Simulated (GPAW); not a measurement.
Runs of GPAW 26.7.0 on Ti3As. The structure is cubic, space group Pm-3n (No. 223). Conventional cell: a = 5.022 Å, b = 5.022 Å, c = 5.022 Å, α = 90.00°, β = 90.00°, γ = 90.00°. As (site symmetry m-3) is surrounded by 12 Ti at 2.81 Å. Ti (site symmetry -4m2) has 2 Ti at 2.51 Å and 4 As at 2.81 Å as nearest neighbours. The cell comes from a database or a generator and needn't be the stable form of this composition.

```tsv
task	level	cell	k mesh	optimizer	fmax	max steps	convergence	gap on the mesh (eV)	pressure (GPa)	relaxed volume (Å³/atom)
relaxation of cell and atoms	PBEsol+D3(BJ)+ATM	relaxed	4 × 4 × 4	BFGS	0.02 eV/Å	60	density=1e-05 forces=0.0001	none	0.0	14.65
relaxation of cell and atoms	PBEsol+D3(BJ)	relaxed	4 × 4 × 4	BFGS	0.02 eV/Å	60	density=1e-05 forces=0.0001	none	0.1	(a)
relaxation of cell and atoms	PBEsol+D3	relaxed	4 × 4 × 4	BFGS	0.02 eV/Å	60	density=1e-05 forces=0.0001	none	0.0	14.56
relaxation of cell and atoms	PBEsol+D4	relaxed	4 × 4 × 4	BFGS	0.02 eV/Å	60	density=1e-05 forces=0.0001	none	0.0	15.03
```

Alike in all rows: potentials or basis PAW data sets generated in the run's folder for this functional, pw; no spin polarisation; cutoff (eV) 600; smearing fermi-dirac 0.05 eV.

Task: Fill in the values left out.

Result: (a) 14.49.

Caveats: the real-space grid changes only in steps as the cell moves; pairwise dispersion overbinds metals, which lowers pressure and volume.

A k mesh can miss the band edges, and the runs leave out spin-orbit coupling on As.

A gap of «none» marks a metal or a gap under the smearing width.

Not every run made on this cell is shown here.

Cost: 4 timed runs behind this (inputs of 8 atoms) needed 4.8 to 5.1 min of wall time each, on one thread of Arm Neoverse V1. For example: PBEsol+D3 cell relaxation, 4.8 min; PBEsol+D4 cell relaxation, 5 min; PBEsol+D3(BJ) cell relaxation, 5.1 min. The times give a sense of scale, and aren't a controlled comparison. The hosts were shared with other jobs, which can slow a run.
